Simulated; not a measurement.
**LaPRuO: relaxation and properties**

The task, for LaPRuO: relax cell and atoms.

Program: an electronic-structure code. Level of theory: DFT PBE, scalar-relativistic, plane waves, PAW. These are calculated values, not measurements.

### Step 1. The structure to begin with

Symmetry: P4/nmm, No. 129, tetragonal system. Conventional cell: a = 4.048 Å, b = 4.048 Å, c = 8.410 Å, α = 90.00°, β = 90.00°, γ = 90.00°. Around La (site symmetry 4mm) lie 4 O at 2.39 Å. Around P (site symmetry 4mm) lie 4 Ru at 2.37 Å. Ru (site symmetry -4m2) is surrounded by 4 P at 2.37 Å. O (site symmetry -4m2) is surrounded by 4 La at 2.39 Å.

As a file:

```xyz
8
Lattice="4.0480 0.0000 0.0000 0.0000 4.0480 0.0000 0.0000 0.0000 8.4100" Properties=species:S:1:pos:R:3 pbc="T T T"
La    0.0000    2.0240    7.1406
La    2.0240    0.0000    1.2694
P     2.0240    0.0000    5.4417
P     0.0000    2.0240    2.9683
Ru    0.0000    0.0000    4.2050
Ru    2.0240    2.0240    4.2050
O     2.0240    2.0240    0.0000
O     0.0000    0.0000    0.0000
```

(A quick probe on a coarse mesh, which set the mesh and smearing, is not shown.)

### Step 3. Rough relaxation on the coarse mesh

The input, input.yaml:

```yaml
crystal:
  lattice:
    - [4.048, 0.0, 0.0]
    - [0.0, 4.048, 0.0]
    - [0.0, 0.0, 8.41]
  atoms:
    - { symbol: La, position: [0.0, 0.5, 0.849063] }
    - { symbol: La, position: [0.5, 0.0, 0.150937] }
    - { symbol: P, position: [0.5, 0.0, 0.64705] }
    - { symbol: P, position: [0.0, 0.5, 0.35295] }
    - { symbol: Ru, position: [0.0, 0.0, 0.5] }
    - { symbol: Ru, position: [0.5, 0.5, 0.5] }
    - { symbol: O, position: [0.5, 0.5, 0.0] }
    - { symbol: O, position: [0.0, 0.0, 0.0] }
basis:
  ecutwfc: 420
kpoints:
  mp_grid: { grid: [6, 6, 4] }
hamiltonian:
  xc: pbe
scf:
  occupations: { method: gaussian, width: 0.1 }
output:
  forces: true
  stress: true
  eigenvalues: true
relax:
  adjacent_minimum: "off"
  f_tol: 0.05
  max_steps: 80
  cell: { stress_tol: 0.5 }
```

The run is started by

```sh
$ dft run input.yaml --threads 2 --pin off --max-ram 5120MiB --backend cpu --events-out ev --progress --plain --runs-dir out
```

Further runs follow: the relaxation.

What does the calculation give? Wanted: relaxed cell; volume.

The runs gave:

| quantity | value |
| --- | --- |
| relaxed cell | a = 4.067 Å, b = 4.067 Å, c = 8.500 Å, α = 90.00°, β = 90.00°, γ = 90.00° |
| space group (0.01 Å) | P4/nmm (No. 129) |
| volume | 17.57 Å³/atom |

In words: The cell grew by 2.0 % in volume on relaxing. A measured lattice constant a of LaPRuO is 4.048 Å (powder; “CeRuPO: A rare example of a Ferromagnetic Kondo lattice”, 2007, arxiv:0704.2170); the calculated 4.067 Å misses it by +0.5 %. Against the measured lattice constant c of LaPRuO, 8.41 Å (powder; “CeRuPO: A rare example of a Ferromagnetic Kondo lattice”, 2007, arxiv:0704.2170), the calculated 8.500 Å is off by +1.1 %. That is the cell relaxed with PBE, without thermal expansion or zero-point motion. Spin-orbit coupling is left out for La. The final runs have no spin polarisation, so no magnetic state was tried and one may lie lower.

**Sources of the measured values.**

“CeRuPO: A rare example of a Ferromagnetic Kondo lattice”, 2007, arxiv:0704.2170 reports, for a powder of LaPRuO: lattice constant a 4.048 ± 0.002 Å; lattice constant c 8.41 ± 0.004 Å.

Wall times with 8 atoms in the input: PBE single point, 4.2 s; PBE cell relaxation (2 runs), 69 s to 2.6 min each. They ran on 2 threads of Intel Xeon at 2.7 GHz. Each time covers all that its run computed. The hosts were shared with other jobs. The program was a development build.
